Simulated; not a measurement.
# ZrS₂ with one F guest: a line through a two-coordinate scan, part 2 of 2

How does the energy of ZrS₂ with one F guest (13 atoms in the cell) vary with place of F13 along a2, at place of F13 along a1 = 0.333?

DFT PBE+D3(BJ), scalar-relativistic, plane waves, PAW. Earlier steps stand in the parts before.

### 4 Point (2/6, 1/6) of the map's two axes

Input file input.yaml:

```yaml
crystal:
  lattice:
    - [1.8178853625, 3.1486698101, -5.7218810566]
    - [1.8178853625, 3.1486698101, 5.7218810566]
    - [3.6357707249, -6.2973396202, 0.0]
  atoms:
    - { symbol: Zr, position: [1.0, 0.0, 0.0] }
    - { symbol: Zr, position: [1.0, 0.0, 0.5] }
    - { symbol: Zr, position: [0.5, 0.5, 0.0] }
    - { symbol: Zr, position: [0.5, 0.5, 0.5] }
    - { symbol: S, position: [0.0390506309, 0.2942827024, 0.3333333333] }
    - { symbol: S, position: [0.0390506309, 0.2942827024, 0.8333333333] }
    - { symbol: S, position: [0.5390506309, 0.7942827024, 0.3333333333] }
    - { symbol: S, position: [0.5390506309, 0.7942827024, 0.8333333333] }
    - { symbol: S, position: [0.9609493691, 0.7057172976, 0.6666666667] }
    - { symbol: S, position: [0.9609493691, 0.7057172976, 0.1666666667] }
    - { symbol: S, position: [0.4609493691, 0.2057172976, 0.6666666667] }
    - { symbol: S, position: [0.4609493691, 0.2057172976, 0.1666666667] }
    - { symbol: F, position: [0.2217114096, 0.602860832, 0.1228097271] }
basis:
  ecutwfc: 420
kpoints:
  mp_grid: { grid: [4, 4, 4] }
hamiltonian:
  xc: pbe
  pseudopotentials: { kind: paw, paw: { folder: soft_1 } }
  dispersion: d3bj
scf:
  occupations: { method: gaussian, width: 0.05 }
output:
  forces: true
  stress: true
  eigenvalues: true
  write_density: true
  write_potential: true
  elf: true
  volumetric_format: npy
```

Command:

```bash
dft run input.yaml --threads 4 --pin off --max-ram 8192MiB --backend cpu --events-out ev --progress --plain --runs-dir out
```

What it wrote:

```text
[... 40 lines left out ...]
SCF 1 converged in 12 iterations: F = -24778.944268 eV  dr2 = 8.98e-8
SCF converged after 12 iterations
Free energy (F): -24778.944268 eV
Harris-Foulkes:  -24778.944268 eV  (|F-HF|=3.65e-8)
Internal energy: -24778.933178 eV  (E = F + TS)
E sigma→0 (E₀):  -24778.938723 eV
Entropy (-TS):   -0.011090 eV (-0.853 meV/atom)
Fermi energy:    8.474366 eV
--- Per-component energies (eV) ---
  E_band       = -596.463900
  E_kinetic    = 2316.037726
  E_local      = -5357.650008  (includes V_loc(G=0)·N_el)
  E_nonlocal   = 655.997144
  E_hartree    = 1906.567677
  E_xc         = -1412.949048
  E_vxc        = -1499.164965  (∫ρ·V_xc dr)
  E_paw        = -16926.698454  (= ΣΔE_a)
  E_vpaw       = -524.824631  (= ΣTr[D̂ρ^β])
  E_aug_tail   = 0.000593  (compensation charges beyond the density's cutoff)
  E_ewald      = -5955.709138
  E_disp       = -4.529671  (pairwise vdW)
  E_smearing   = -0.011090  (= −TS)
  E_closure    = -0.000000  (closes the sum)
  Σ components = -24778.944268   (vs F -24778.944268, Δ=0.00e0)
--- Forces (eV/Å), atoms counted from 1 ---
  atom   1  Zr    -0.20245830    -0.05258576     0.02233999
  atom   2  Zr     0.10596804     0.23810336    -0.26121232
  atom   3  Zr     0.09815670     0.16298573    -0.05384274
  atom   4  Zr     0.28679108    -0.01203541    -0.12146112
  atom   5  S      0.02880950    -0.14270929    -0.08079189
  atom   6  S     -3.09375722    -0.01243204    -0.92265802
  atom   7  S      2.90698648    -0.27818275    -0.85211271
  atom   8  S     -0.04047480    -0.09087693     0.00356604
  atom   9  S     -0.04420691    -0.00475999    -0.03564583
  atom  10  S     -0.17914982    -0.66517941     1.97458975
  atom  11  S     -0.01152495    -0.07028843     0.00949293
  atom  12  S      0.01977199     0.05909865     0.00955227
  atom  13  F      0.12511528     0.86884298     0.30811438
  max |Σ_I F_I| component: 6.93e-5 eV/Å
--- Stress (GPa, compression-positive) ---
        7.331567       0.102305      -0.241905
        0.102305       0.490415      -1.229434
       -0.241906      -1.229434       3.605138
  P = ⅓ Tr σ = 3.8090 GPa (38.090 kbar)
--- Band table (eV; the first three rows and the last of 36) ---
  k-point 0: bands = ["-41.0040", "-40.8533", "-40.8260", "-40.7692", "-19.1940", "-19.1217", "-19.0943", "-19.0340", "-18.9142", "-18.9005", "-18.8696", "-18.8673", "-18.8370", "-18.8186", "-18.7770", "-18.7358", "-16.1407", "-4.8548", "-4.6581", "-3.8637", "-3.8083", "-3.6334", "-3.4249", "-3.2574", "-3.1953", "1.2495", "1.5757", "2.3045", "3.3934", "3.5517", "3.6377", "3.8974", "4.7452", "4.9842", "5.1666", "5.1923", "5.2729", "5.2928", "5.4336", "5.5680", "5.7483", "5.9036", "6.2326", "6.2753", "6.7189", "7.0710", "7.1181", "7.4787", "7.5207", "7.8766", "8.0767", "8.5392", "8.9024", "9.0777", "9.3283", "9.5871", "9.7695", "10.5373", "11.3501", "11.3921", "11.4260", "11.6499", "11.7186", "11.7491", "12.7371"]
  k-point 1: bands = ["-41.0038", "-40.8528", "-40.8264", "-40.7694", "-19.1760", "-19.1008", "-19.0824", "-19.0081", "-18.9245", "-18.9115", "-18.8730", "-18.8666", "-18.8455", "-18.8283", "-18.7977", "-18.7550", "-16.1402", "-4.8415", "-4.4968", "-3.8742", "-3.7655", "-3.6424", "-3.5238", "-3.3402", "-3.2725", "1.2152", "1.5838", "2.3480", "3.6563", "3.7874", "3.8789", "4.1736", "4.5737", "4.7742", "4.9864", "5.1756", "5.2977", "5.3519", "5.4638", "5.5981", "5.7843", "5.9385", "6.1120", "6.4660", "6.5183", "6.7536", "6.8926", "6.9075", "7.3669", "7.4264", "7.9092", "8.5169", "9.2327", "9.3468", "9.6024", "9.7370", "10.1271", "10.6420", "11.1068", "11.1886", "11.2407", "11.5156", "11.5721", "11.6024", "12.5935"]
  k-point 2: bands = ["-41.0036", "-40.8524", "-40.8268", "-40.7697", "-19.1585", "-19.0826", "-19.0472", "-18.9935", "-18.9340", "-18.9056", "-18.8933", "-18.8732", "-18.8512", "-18.8454", "-18.8210", "-18.7694", "-16.1397", "-4.8172", "-4.1939", "-4.0773", "-3.7019", "-3.6520", "-3.5578", "-3.4268", "-3.3891", "1.1766", "1.6006", "2.3871", "4.0840", "4.1188", "4.1622", "4.2635", "4.5553", "4.8437", "4.9246", "5.0825", "5.3574", "5.4291", "5.4924", "5.5113", "5.5783", "5.5865", "5.9076", "6.0793", "6.4190", "6.5350", "6.8429", "6.8788", "7.0726", "7.4325", "7.4887", "8.6249", "9.3836", "9.5907", "10.1401", "10.2037", "10.3576", "10.5489", "10.7166", "10.7752", "10.9603", "11.2738", "11.5057", "11.5708", "12.8722"]
  k-point 35: bands = ["-41.0036", "-40.8524", "-40.8268", "-40.7697", "-19.1603", "-19.0827", "-19.0474", "-18.9936", "-18.9339", "-18.9060", "-18.8933", "-18.8733", "-18.8512", "-18.8452", "-18.8209", "-18.7693", "-16.1354", "-4.7303", "-4.1909", "-3.9378", "-3.7069", "-3.6455", "-3.6319", "-3.5752", "-3.4821", "1.0706", "1.7934", "2.4162", "4.0714", "4.1239", "4.3357", "4.4235", "4.6595", "4.7451", "4.9333", "5.0670", "5.2435", "5.3644", "5.4735", "5.5738", "5.6466", "5.7554", "5.8430", "5.9183", "6.1791", "6.4308", "6.7742", "6.8896", "6.9630", "7.0639", "8.2352", "8.3238", "9.3001", "9.5190", "10.1124", "10.1827", "10.6828", "10.8376", "10.9156", "10.9410", "11.2520", "11.3584", "11.4520", "11.5311", "12.4221"]
```

It took 50 s on 4 threads of Arm Neoverse N1, shared host; peak memory 0.89 GiB.

Density in a lattice plane of the grid's cell (edges 6.78 and 7.27 Å, at 0.000 of the third edge), which holds Zr.

Values in e/Å³, 12 rows by 12 columns:
```
2.97 0.77 0.13 0.08 0.06 0.04 0.08 0.22 0.32 0.25 0.35 2.07
0.24 0.14 0.09 0.05 0.03 0.03 0.08 0.17 0.19 0.13 0.13 0.23
0.15 0.13 0.09 0.06 0.06 0.06 0.06 0.06 0.06 0.06 0.10 0.14
0.25 0.24 0.13 0.13 0.19 0.17 0.08 0.03 0.03 0.05 0.10 0.16
2.91 2.05 0.34 0.24 0.31 0.22 0.08 0.04 0.06 0.09 0.15 0.81
3.62 3.18 0.36 0.19 0.19 0.11 0.06 0.11 0.18 0.19 0.37 3.17
2.91 0.81 0.13 0.08 0.06 0.04 0.08 0.22 0.31 0.23 0.34 2.06
0.25 0.14 0.09 0.05 0.03 0.03 0.08 0.17 0.19 0.13 0.12 0.24
0.15 0.13 0.09 0.06 0.06 0.06 0.06 0.06 0.06 0.06 0.09 0.14
0.24 0.23 0.13 0.13 0.19 0.17 0.08 0.03 0.03 0.05 0.09 0.15
2.97 2.07 0.35 0.25 0.32 0.22 0.08 0.04 0.06 0.08 0.13 0.77
3.46 3.23 0.36 0.19 0.19 0.11 0.06 0.11 0.19 0.19 0.36 3.24
```
Columns run along the first of these edges and rows up along the second, over one cell in 12 and 12 even steps from the bottom left corner. Atoms in the plane (fractional): Zr at (1.00, 1.00), Zr at (1.00, 0.50).

ELF in the same plane.

Ten even steps from '0' (0.01) to '9' (0.82):
```
7982023321015899851698
8620010000037999841378
2111100000036898620022
1122100000013554211111
2222100111000110001232
1111012455310000012332
1210026898730000011211
8873148999730000011126
6796148998510123321278
1695136775101467631596
6882123321015899741697
8620000000038999731378
1101100000037998520012
1122100000013564210111
2222100111000111001222
1111112465310000001221
2220026898730000001111
8873148999730000000026
7896148998510123320289
0595147874101578741595
```
Columns run along the first of these edges and rows up along the second, over one cell in 22 and 20 even steps from the bottom left corner. Atoms in the plane (fractional): Zr at (1.00, 1.00), Zr at (1.00, 0.50).

Both are smooth fields of the valence electrons: close to the nuclei they are not physical.

Outside the cores ELF peaks at 0.92 beside S, off the lines to its neighbours, 0.9 Å from S; 0.89 on the S–Zr line, 0.9 Å from S; 0.83 beside F, off the lines to its neighbours, 0.5 Å from F.

### 5 Grid point (2/6, 2/6) of the map's two axes

Edit input.yaml of step 4 so:

```diff
@@ -18,3 +18,3 @@
     - { symbol: S, position: [0.4609493691, 0.2057172976, 0.1666666667] }
-    - { symbol: F, position: [0.2217114096, 0.602860832, 0.1228097271] }
+    - { symbol: F, position: [0.2217114096, 0.602860832, 0.2061430604] }
 basis:
```

Command:

```bash
dft run input.yaml --threads 4 --pin off --max-ram 8192MiB --backend cpu --events-out ev --progress --plain --runs-dir out
```

What it wrote (excerpt; [...] marks lines left out):

```text
[...]
SCF converged after 12 iterations
Free energy (F): -24778.793804 eV
[...]
E sigma→0 (E₀):  -24778.790575 eV
Entropy (-TS):   -0.006459 eV (-0.497 meV/atom)
Fermi energy:    8.690184 eV
[...]
--- Forces (eV/Å), atoms counted from 1 ---
  atom   1  Zr    -0.15010353    -0.22206670    -0.02936003
  atom   2  Zr     0.54889953     0.36513290    -0.29960682
  atom   3  Zr     0.19610500     0.39791349    -0.54894677
  atom   4  Zr     0.25908745    -0.21539523    -0.40194600
  atom   5  S     -0.35078156    -1.28991681    -0.50511456
  atom   6  S     -1.36450101     0.32974472    -0.37522293
  atom   7  S      1.76833108     1.23097131    -1.11341542
  atom   8  S     -0.10746052     0.00958429     0.05032567
[...]
--- Stress (GPa, compression-positive) ---
        4.302852       1.267486      -1.452274
        1.267487       3.025421      -0.719423
       -1.452274      -0.719422       4.660967
  P = ⅓ Tr σ = 3.9964 GPa (39.964 kbar)
--- Band table (eV; the first three rows and the last of 36) ---
[...]
```

It took 50 s on 4 threads of Arm Neoverse N1, shared host; peak memory 0.9 GiB.

### 6 The same system, input altered

Edit input.yaml of step 5 so:

```diff
@@ -6,3 +6,3 @@
   atoms:
-    - { symbol: Zr, position: [1.0, 0.0, 0.0] }
+    - { symbol: zr, position: [1.0, 0.0, 0.0] }
     - { symbol: Zr, position: [1.0, 0.0, 0.5] }
@@ -29,9 +29,6 @@
   occupations: { method: gaussian, width: 0.05 }
+  max_iter: 100
 output:
   forces: true
+  eigenvalues: true
   stress: true
-  eigenvalues: true
-  write_density: true
-  write_potential: true
-  elf: true
-  volumetric_format: npy
```

Command:

```bash
dft run input.yaml --threads 4 --pin off --max-ram 8192MiB --backend cpu --events-out ev --progress --plain --runs-dir out
```

What it wrote:

```text
Error: YAML parse error: error: line 7 column 17: `zr` is not an element symbol (H … Og, case-exact)
 --> <input>:7:17
  |
5 |     - [3.6357707249, -6.2973396202, 0.0]
6 |   atoms:
7 |     - { symbol: zr, position: [1.0, 0.0, 0.0] }
  |                 ^ `zr` is not an element symbol (H … Og, case-exact)
8 |     - { symbol: Zr, position: [1.0, 0.0, 0.5] }
9 |     - { symbol: Zr, position: [0.5, 0.5, 0.0] }
  |
```

Run time: 0.03 s. Hardware: 4 threads of Arm Neoverse N1, shared host; peak memory 0.02 GiB.

### 7 Diagnosis

The run ended at the input check. It says: «line 7 column 17: `zr` is not an element symbol (H … Og, case-exact)»

One of the atoms is labelled with something that isn't a chemical symbol in the accepted spelling.

The cure: write the element's symbol correctly.

### 8 Point (2/6, 3/6) of the map's two axes

Edit input.yaml of step 5 so:

```diff
@@ -18,3 +18,3 @@
     - { symbol: S, position: [0.4609493691, 0.2057172976, 0.1666666667] }
-    - { symbol: F, position: [0.2217114096, 0.602860832, 0.2061430604] }
+    - { symbol: F, position: [0.2217114096, 0.602860832, 0.2894763937] }
 basis:
```

Command:

```bash
dft run input.yaml --threads 4 --pin off --max-ram 8192MiB --backend cpu --events-out ev --progress --plain --runs-dir out
```

What it wrote (excerpt; [...] marks lines left out):

```text
Warning: RAYON_NUM_THREADS=4 ignored (pool sized by the plan → 4); use --threads N
[...]
[... 5 set-up lines as earlier in the session ...]
[...]
Crystal: 13 atoms, lattice volume = 262.013 Å³
Basis set: ecut = 420 eV, 5103 PW (Γ), exchange–correlation on 96×96×100 points (8 copies of the dense FFT grid, shifted against one another)
Bands: 65, of which v1, the nominal top of the filled ones, is band 52 counted from 1 (51 counted from 0)
[... 2 set-up lines as earlier in the session ...]
k-points: 36 of 64 (time reversal used)
[...]
SCF converged after 12 iterations
Free energy (F): -24778.963170 eV
[...]
E sigma→0 (E₀):  -24778.958774 eV
Entropy (-TS):   -0.008793 eV (-0.676 meV/atom)
Fermi energy:    8.493996 eV
[...]
--- Forces (eV/Å), atoms counted from 1 ---
  atom   1  Zr     0.00996062    -0.38171174     0.00019604
  atom   2  Zr     0.22213547     0.20851934    -0.16486639
  atom   3  Zr     0.24910037     0.32481790    -0.26074146
  atom   4  Zr     0.03264748    -0.13098438     0.04784302
  atom   5  S     -1.59282930    -2.73124034    -1.10024406
  atom   6  S     -0.14535414     0.08345524    -0.01882962
  atom   7  S      1.14728934     2.63948764    -0.86914955
  atom   8  S     -0.14897385     0.08104017     0.01868494
[...]
--- Stress (GPa, compression-positive) ---
        2.273351       3.037137      -1.079520
        3.037137       5.658955       0.595954
       -1.079520       0.595954       3.487407
  P = ⅓ Tr σ = 3.8066 GPa (38.066 kbar)
--- Band table (eV; the first three rows and the last of 36) ---
[...]
```

It took 50 s on 4 threads of Arm Neoverse N1, shared host; peak memory 0.9 GiB.

### 9 The run at (2/6, 4/6) of the map's two axes

Edit input.yaml of step 8 so:

```diff
@@ -18,3 +18,3 @@
     - { symbol: S, position: [0.4609493691, 0.2057172976, 0.1666666667] }
-    - { symbol: F, position: [0.2217114096, 0.602860832, 0.2894763937] }
+    - { symbol: F, position: [0.2217114096, 0.602860832, 0.3728097271] }
 basis:
```

Command:

```bash
dft run input.yaml --threads 4 --pin off --max-ram 8192MiB --backend cpu --events-out ev --progress --plain --runs-dir out
```

What it wrote (excerpt; [...] marks lines left out):

```text
Warning: RAYON_NUM_THREADS=4 ignored (pool sized by the plan → 4); use --threads N
[...]
[... 5 set-up lines as earlier in the session ...]
[...]
Crystal: 13 atoms, lattice volume = 262.013 Å³
Basis set: ecut = 420 eV, 5103 PW (Γ), exchange–correlation on 96×96×100 points (8 copies of the dense FFT grid, shifted against one another)
Bands: 65, of which v1, the nominal top of the filled ones, is band 52 counted from 1 (51 counted from 0)
[... 2 set-up lines as earlier in the session ...]
k-points: 36 of 64 (time reversal used)
[...]
SCF converged after 12 iterations
Free energy (F): -24779.582724 eV
[...]
E sigma→0 (E₀):  -24779.578260 eV
Entropy (-TS):   -0.008928 eV (-0.687 meV/atom)
Fermi energy:    8.427860 eV
[...]
--- Forces (eV/Å), atoms counted from 1 ---
  atom   1  Zr    -0.10434545    -0.24486189    -0.03703888
  atom   2  Zr    -0.05035096    -0.23482250    -0.09724381
  atom   3  Zr     0.26633442     0.08429138     0.15659959
  atom   4  Zr     0.26855899     0.09045349     0.17752276
  atom   5  S     -2.45177415    -2.24386730    -0.73272581
  atom   6  S      0.08052701    -0.07535557     0.06314400
  atom   7  S      1.05269135     2.86198211    -0.92317043
  atom   8  S      0.15971882    -0.07265983    -0.11982002
[...]
--- Stress (GPa, compression-positive) ---
        2.379806       2.532256      -0.883076
        2.532257       5.392330       0.347552
       -0.883076       0.347552       2.229259
  P = ⅓ Tr σ = 3.3338 GPa (33.338 kbar)
--- Band table (eV; the first three rows and the last of 36) ---
[...]
```

Wall time 49 s (4 threads of Arm Neoverse N1, shared host); peak memory 0.89 GiB.

### 10 The run at (2/6, 5/6) of the map's two axes

Edit input.yaml of step 9 so:

```diff
@@ -18,3 +18,3 @@
     - { symbol: S, position: [0.4609493691, 0.2057172976, 0.1666666667] }
-    - { symbol: F, position: [0.2217114096, 0.602860832, 0.3728097271] }
+    - { symbol: F, position: [0.2217114096, 0.602860832, 0.4561430604] }
 basis:
```

Command:

```bash
dft run input.yaml --threads 4 --pin off --max-ram 8192MiB --backend cpu --events-out ev --progress --plain --runs-dir out
```

What it wrote (excerpt; [...] marks lines left out):

```text
[...]
SCF converged after 12 iterations
Free energy (F): -24779.943561 eV
[...]
E sigma→0 (E₀):  -24779.938316 eV
Entropy (-TS):   -0.010489 eV (-0.807 meV/atom)
Fermi energy:    8.519426 eV
[...]
--- Forces (eV/Å), atoms counted from 1 ---
  atom   1  Zr    -0.19121009     0.01467303    -0.00779039
  atom   2  Zr    -0.02090842    -0.14339105     0.05897267
  atom   3  Zr     0.12566143     0.08415098     0.21889282
  atom   4  Zr     0.52757128     0.29948325    -0.22980751
  atom   5  S     -3.07334912    -1.74270527    -0.80475280
  atom   6  S      0.02127178     0.01088423     0.07051294
  atom   7  S      0.26750602     1.22683608    -0.47115915
  atom   8  S      1.20500540    -0.37480612    -0.46941924
[...]
--- Stress (GPa, compression-positive) ---
        3.918865       0.819251      -0.331455
        0.819251       2.992603      -0.181508
       -0.331455      -0.181508       2.121499
  P = ⅓ Tr σ = 3.0110 GPa (30.110 kbar)
--- Band table (eV; the first three rows and the last of 36) ---
[...]
```

Run time: 48 s. Hardware: 4 threads of Arm Neoverse N1, shared host; peak memory 0.89 GiB.

### 11 What came out

The summary covers parts 1 to 2.

```
place of F13 along a2  step  energy (eV)  slope (eV per unit fraction)  pressure (GPa)  largest force on an atom (eV/Å)
                0.000     3         0.35                           4.0            3.32                             3.42
                0.167     4          1.0                           2.5            3.81                             3.23
                0.333     5          1.1                          −0.3            4.00                             2.42
                0.500     8          1.0                          −2.0            3.81                             3.35
                0.667     9         0.36                          −4.0            3.33                             3.40
                0.833    10          0.0                           0.0            3.01                             3.62
```

Energies count from the lowest point of the line. Slopes come from the forces (and the stress, where the cell changes), not from differences of energies.

| run | outcome |
| --- | --- |
| step 6, run with an altered structure (against step 5) | refused |

**Reading.** The lowest point of the line is at 0.833. The highest point computed, at 0.333, lies 1.1 eV above the lowest. This is one cut through a surface in two coordinates; it holds the lowest point sampled, which need not be a minimum. The host is rigid and the atom is kept to this plane, so wells and barriers of the map are not those of diffusion. Spin polarisation is off in the runs that give these values; a magnetic solution could lie lower.
